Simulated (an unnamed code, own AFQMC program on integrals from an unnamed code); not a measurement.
# GeHO (doublet): quantum Monte Carlo beside coupled cluster at distance Ge1–O2 = 1.981 Å, cc-pVDZ

How near does AFQMC come to the top of the ladder for GeHO (doublet)?

Program: unnamed code, Gaussian basis, and an in-house AFQMC program on its integrals; all values are calculated. Level of theory: cc-pVDZ, frozen cores. These are calculated values, not measurements.

Plan: PBE (unrestricted); r2SCAN (unrestricted); PBE0 (unrestricted); B3LYP (unrestricted); wB97M-V (unrestricted); B2PLYP (unrestricted); CCSD(T) on UHF; CCSDT(Q) on UHF; Phaseless AFQMC, CISD trial on UHF; Phaseless AFQMC, single-determinant trial on UHF; Free-projection AFQMC, CISD trial on UHF.

10 further runs of the same task are left out: 2 that didn't finish, 8 set aside as unsound or not needed.

## (1) The geometry

The geometry derives from a PBE0/def2-TZVP stationary point (not a proven minimum). One bond is set to the value named and the two fragments are kept rigid. No spin-orbit coupling is included. The filled d shell of Ge may be among the frozen orbitals whatever the setting's name suggests; the logs give the count.

3 atoms, charge 0, spin multiplicity 2.

Atoms are counted from 1 here; the program's logs count them from 0.

Bond lengths: Ge1–O2 1.981 Å, Ge1–H3 1.599 Å. Angles: O2–Ge1–H3 112.9°.

As a file:

```xyz
3
charge 0, multiplicity 2
Ge    0.0000   -0.0454    0.3440
O     0.0000    0.1199   -1.6301
H     0.0000    1.3708    1.0861
```

## (2) PBE (unrestricted)

The input, in.yaml:

```yaml
crystal:
  periodic: [false, false, false]
  atoms:
    - {symbol: Ge, position_ang: [0.000000, -0.045424, 0.343973]}
    - {symbol: O, position_ang: [0.000000, 0.119873, -1.630118]}
    - {symbol: H, position_ang: [0.000000, 1.370806, 1.086058]}
basis:
  gaussian: {orbitals: cc-pVDZ}
magnetization: {spin_polarized: true, initial_magnetization: 1}
hamiltonian: {xc: {name: PBE}}
output: {orbitals: {seedname: orbitals}}
```

The run is started by

```console
$ dft run in.yaml --threads 1 --pin off --events-out ev --progress --plain --max-ram 1382MiB
```

The program printed:

```text
Functional definition: PBE
  name "PBE"
  cite "Perdew, Burke & Ernzerhof, Phys. Rev. Lett. 77, 3865 (1996) doi:10.1103/PhysRevLett.77.3865"
  parent pbe
  parameter kappa = 0.804
  parameter beta = 0.06672455060314922
  exchange = pbe_x(kappa = kappa, mu = beta*pi^2/3)
  correlation = pbe_c(beta = beta)
568 factors; their error is unknown
mean field evaluation 1: about -58554.1371 eV, gradient 5.2e1 eV
mean field evaluation 2: about -58366.5241 eV, gradient 1.3e2 eV
mean field evaluation 4: about -58551.5618 eV, gradient 5.4e1 eV
mean field evaluation 8: about -58563.6633 eV, gradient 2.7e1 eV
mean field evaluation 16: about -58565.9273 eV, gradient 7.4e0 eV
mean field evaluation 32: about -58566.4385 eV, gradient 9.5e-1 eV
mean field -58567.54729995 eV, -2152.3176647638 hartree, gradient 2.1e-5 eV, S^2 0.761659; 6 other end points of the search recorded, 0 dependent functions left out
reference -58567.54732485 eV, -2152.3176656788 hartree; 21, 20 occupied and 25, 26 virtual orbitals, 568 factors
Total energy: -58567.54732485 eV, -2152.3176656788 hartree
```

Run time: 2.6 s. Hardware: 1 thread of Intel Xeon Platinum 8488C (Sapphire Rapids), shared host.

From the report: ⟨S²⟩ of the determinant 0.762 (pure doublet: 0.75).

## (3) r2SCAN (unrestricted)

Changes to in.yaml since step 2:

```diff
@@ -9,3 +9,2 @@
 magnetization: {spin_polarized: true, initial_magnetization: 1}
-hamiltonian: {xc: {name: PBE}}
-output: {orbitals: {seedname: orbitals}}
+hamiltonian: {xc: {name: r2SCAN}}
```

Same command.

The program printed:

```text
Functional definition: r2SCAN
  name "r2SCAN"
  cite "Furness, Kaplan, Ning, Perdew & Sun, J. Phys. Chem. Lett. 11, 8208 (2020) doi:10.1021/acs.jpclett.0c02405"
  cite "Furness, Kaplan, Ning, Perdew & Sun, J. Phys. Chem. Lett. 11, 9248 (2020) doi:10.1021/acs.jpclett.0c03077"
  parent r2scan
  parameter k0 = 0.174
  parameter k1 = 0.065
  parameter a1 = 4.9479
  exchange = r2scan_x(k0 = k0, k1 = k1, a1 = a1)
  correlation = r2scan_c
568 factors; their error is unknown
mean field evaluation 1: about -58564.3082 eV, gradient 4.9e1 eV
mean field evaluation 2: about -58387.7164 eV, gradient 1.2e2 eV
mean field evaluation 4: about -58567.1399 eV, gradient 4.2e1 eV
mean field evaluation 8: about -58571.2218 eV, gradient 3.2e1 eV
mean field evaluation 16: about -58576.6716 eV, gradient 1.6e-5 eV
mean field -58576.67158564 eV, -2152.6529760784 hartree, gradient 1.6e-5 eV, S^2 0.775819; 1 other end points of the search recorded, 0 dependent functions left out
reference -58576.67159382 eV, -2152.6529763790 hartree; 21, 20 occupied and 25, 26 virtual orbitals, 568 factors
Total energy: -58576.67159382 eV, -2152.6529763790 hartree
```

It took 2.1 s on 1 thread of Intel Xeon Platinum 8488C (Sapphire Rapids), shared host.

From the report: ⟨S²⟩ of the determinant 0.776 (pure doublet: 0.75).

## (4) PBE0 (unrestricted)

Changes to in.yaml since step 3:

```diff
@@ -9,2 +9,3 @@
 magnetization: {spin_polarized: true, initial_magnetization: 1}
-hamiltonian: {xc: {name: r2SCAN}}
+hamiltonian: {xc: {name: PBE0}}
+output: {orbitals: {seedname: orbitals}}
```

Same command.

The program printed, shortened:

```text
Functional definition: PBE0
  name "PBE0"
  cite "Adamo & Barone, J. Chem. Phys. 110, 6158 (1999) doi:10.1063/1.478522"
  cite "Perdew, Burke & Ernzerhof, Phys. Rev. Lett. 77, 3865 (1996) doi:10.1103/PhysRevLett.77.3865"
  parent pbe
[...]
501 factors; integrals over basis functions are off by at most 1.0e-3 eV
[...]
mean field -58568.54308020 eV, -2152.3542590129 hartree, gradient 2.6e-5 eV, S^2 0.767902; 4 other end points of the search recorded, 0 dependent functions left out
reference -58568.54309903 eV, -2152.3542597052 hartree; 21, 20 occupied and 25, 26 virtual orbitals, 501 factors
Total energy: -58568.54309903 eV, -2152.3542597052 hartree
```

Run time: 1.8 s. Hardware: 1 thread of Intel Xeon Platinum 8488C (Sapphire Rapids), shared host.

From the report: ⟨S²⟩ of the determinant 0.768 (pure doublet: 0.75).

## (5) B3LYP (unrestricted)

Changes to in.yaml since step 4:

```diff
@@ -9,3 +9,2 @@
 magnetization: {spin_polarized: true, initial_magnetization: 1}
-hamiltonian: {xc: {name: PBE0}}
-output: {orbitals: {seedname: orbitals}}
+hamiltonian: {xc: {name: B3LYP}}
```

The command is unchanged.

The program printed, shortened:

```text
Functional definition: B3LYP
  name "B3LYP"
  cite "Stephens, Devlin, Chabalowski & Frisch, J. Phys. Chem. 98, 11623 (1994) doi:10.1021/j100096a001"
  cite "Becke, Phys. Rev. A 38, 3098 (1988) doi:10.1103/PhysRevA.38.3098"
  cite "Lee, Yang & Parr, Phys. Rev. B 37, 785 (1988) doi:10.1103/PhysRevB.37.785"
  cite "Vosko, Wilk & Nusair, Can. J. Phys. 58, 1200 (1980) doi:10.1139/p80-159"
[...]
501 factors; integrals over basis functions are off by at most 1.0e-3 eV
[...]
mean field -58579.33466054 eV, -2152.7508422758 hartree, gradient 1.5e-5 eV, S^2 0.767244; 3 other end points of the search recorded, 0 dependent functions left out
reference -58579.33483547 eV, -2152.7508487044 hartree; 21, 20 occupied and 25, 26 virtual orbitals, 501 factors
Total energy: -58579.33483547 eV, -2152.7508487044 hartree
```

Wall time 1.6 s (1 thread of Intel Xeon Platinum 8488C (Sapphire Rapids), shared host).

From the report: ⟨S²⟩ of the determinant 0.767 (pure doublet: 0.75).

## (6) wB97M-V (unrestricted)

Changes to in.yaml since step 5:

```diff
@@ -9,2 +9,3 @@
 magnetization: {spin_polarized: true, initial_magnetization: 1}
-hamiltonian: {xc: {name: B3LYP}}
+hamiltonian: {xc: {name: wB97M-V}}
+output: {orbitals: {seedname: orbitals}}
```

The command is unchanged.

The program printed, shortened:

```text
Functional definition: wB97M-V
  name "wB97M-V"
  cite "Mardirossian & Head-Gordon, J. Chem. Phys. 144, 214110 (2016) doi:10.1063/1.4952647"
  cite "Becke, J. Chem. Phys. 107, 8554 (1997) doi:10.1063/1.475007"
  cite "Vydrov & Van Voorhis, J. Chem. Phys. 133, 244103 (2010) doi:10.1063/1.3521275"
  # Of w^i u^j: cxij and so on, Table III.
[...]
  gx(w, u) = 1 - cx + cx01*u + cx10*w
  gss(w, u) = css00 + css04*u^4 + css10*w + css20*w^2 + css43*w^4*u^3
  gos(w, u) = cos00 + cos10*w + (cos20 + cos21*u)*w^2 + (cos60 + cos61*u)*w^6
[...]
      + integral(e_c_pw_mod_opposite_spin*gos(b97_w_opposite, b97_u_opposite)) + vv10(b, c)
501 factors; integrals over basis functions are off by at most 1.0e-3 eV
127 factors; integrals over basis functions are off by at most 6.7e-6 eV
[...]
mean field -58574.08495631 eV, -2152.5579192037 hartree, gradient 1.6e-5 eV, S^2 0.765318; 3 other end points of the search recorded, 0 dependent functions left out
reference -58574.08498510 eV, -2152.5579202615 hartree; 21, 20 occupied and 25, 26 virtual orbitals, 501 factors
Total energy: -58574.08498510 eV, -2152.5579202615 hartree
```

Wall time 5.5 s (1 thread of Intel Xeon Platinum 8488C (Sapphire Rapids), shared host).

From the report: ⟨S²⟩ of the determinant 0.765 (pure doublet: 0.75).

## (7) B2PLYP (unrestricted)

Changes to in.yaml since step 6:

```diff
@@ -9,3 +9,3 @@
 magnetization: {spin_polarized: true, initial_magnetization: 1}
-hamiltonian: {xc: {name: wB97M-V}}
-output: {orbitals: {seedname: orbitals}}
+hamiltonian: {xc: {name: B2PLYP}}
+correlation: {electrons: outside_noble_gas}
```

Launched as before.

The program printed, shortened:

```text
Functional definition: B2PLYP
  name "B2PLYP"
  cite "Grimme, J. Chem. Phys. 124, 034108 (2006) doi:10.1063/1.2148954"
  cite "Becke, Phys. Rev. A 38, 3098 (1988) doi:10.1103/PhysRevA.38.3098"
  cite "Lee, Yang & Parr, Phys. Rev. B 37, 785 (1988) doi:10.1103/PhysRevB.37.785"
[...]
501 factors; integrals over basis functions are off by at most 1.0e-3 eV
[...]
mean field -58562.66591029 eV, -2152.1382770026 hartree, gradient 7.0e-6 eV, S^2 0.766788; 6 other end points of the search recorded, 0 dependent functions left out
15 core orbitals not correlated: weight in the atoms' cores, before any rotation towards them, 0.998 or more for the frozen orbitals, at most 0.003 for the correlated occupied ones
reference -58562.66602113 eV, -2152.1382810758 hartree; 6, 5 occupied and 25, 26 virtual orbitals, 501 factors
second order -8.07322628 eV of doubles, -0.00000000 eV of singles
Total energy: -58564.84579223 eV, -2152.2183861861 hartree
```

Wall time 3 s (1 thread of Intel Xeon Platinum 8488C (Sapphire Rapids), shared host).

From the report: ⟨S²⟩ of the determinant 0.767 (pure doublet: 0.75).

## (8) CCSD(T) on UHF

Changes to in.yaml since step 7:

```diff
@@ -9,3 +9,2 @@
 magnetization: {spin_polarized: true, initial_magnetization: 1}
-hamiltonian: {xc: {name: B2PLYP}}
-correlation: {electrons: outside_noble_gas}
+correlation: {method: ccsd_t, electrons: outside_noble_gas, hamiltonian_folder: ham}
```

The command is unchanged.

The program printed, shortened:

```text
Functional definition: HF
  name "HF"
  cite "Fock, Z. Phys. 61, 126 (1930) doi:10.1007/BF01340294"
  parent pbe
[...]
501 factors; integrals over basis functions are off by at most 1.0e-3 eV
[...]
mean field -58523.67463661 eV, -2150.7053741241 hartree, gradient 3.7e-6 eV, S^2 0.918186; 23 other end points of the search recorded, 0 dependent functions left out
determinant -58523.67463661 eV, -2150.7053741241 hartree, with singles and doubles -58530.61345889 eV, -2150.9603711395 hartree
determinant -58523.26925428 eV, -2150.6904765982 hartree, with singles and doubles -58529.85145216 eV, -2150.9323679086 hartree
determinant -58523.18867213 eV, -2150.6875152586 hartree, with singles and doubles -58529.92367578 eV, -2150.9350220778 hartree
determinant -58522.88219368 eV, -2150.6762523835 hartree, with singles and doubles -58529.79892802 eV, -2150.9304376821 hartree
[...]
determinant -58523.67463661 eV, -2150.7053741241 hartree, with singles and doubles -58530.67878791 eV, -2150.9627719365 hartree
determinant -58522.23472262 eV, -2150.6524582610 hartree, with singles and doubles -58530.50852154 eV, -2150.9565147628 hartree
determinant -58523.66336535 eV, -2150.7049599127 hartree, with singles and doubles -58530.63312536 eV, -2150.9610938688 hartree
determinant -58523.66336535 eV, -2150.7049599127 hartree, with singles and doubles -58530.69208590 eV, -2150.9632606287 hartree
15 core orbitals not correlated: weight in the atoms' cores, before any rotation towards them, 0.999 or more for the frozen orbitals, at most 0.002 for the correlated occupied ones
reference -58523.66336535 eV, -2150.7049599127 hartree; 6, 5 occupied and 25, 26 virtual orbitals, 501 factors
second order -6.07862857 eV of doubles, -0.00000000 eV of singles
cycle   1  -7.02872216 eV  change   -1.6e-6 eV  update   3.1e-6
perturbative correction -0.25982175 eV, -0.0095482733 hartree
Total energy: -58530.95190926 eV, -2150.9728089611 hartree
```

Run time: 19 s. Hardware: 1 thread of Intel Xeon Platinum 8488C (Sapphire Rapids), shared host.

From the report: ⟨S²⟩ of the determinant 0.772 (pure doublet: 0.75); correlation -7.2885 eV; T1 0.063; largest double amplitude 0.07.

This run also writes the integrals to the folder ham.

[end of part 1 of 2]
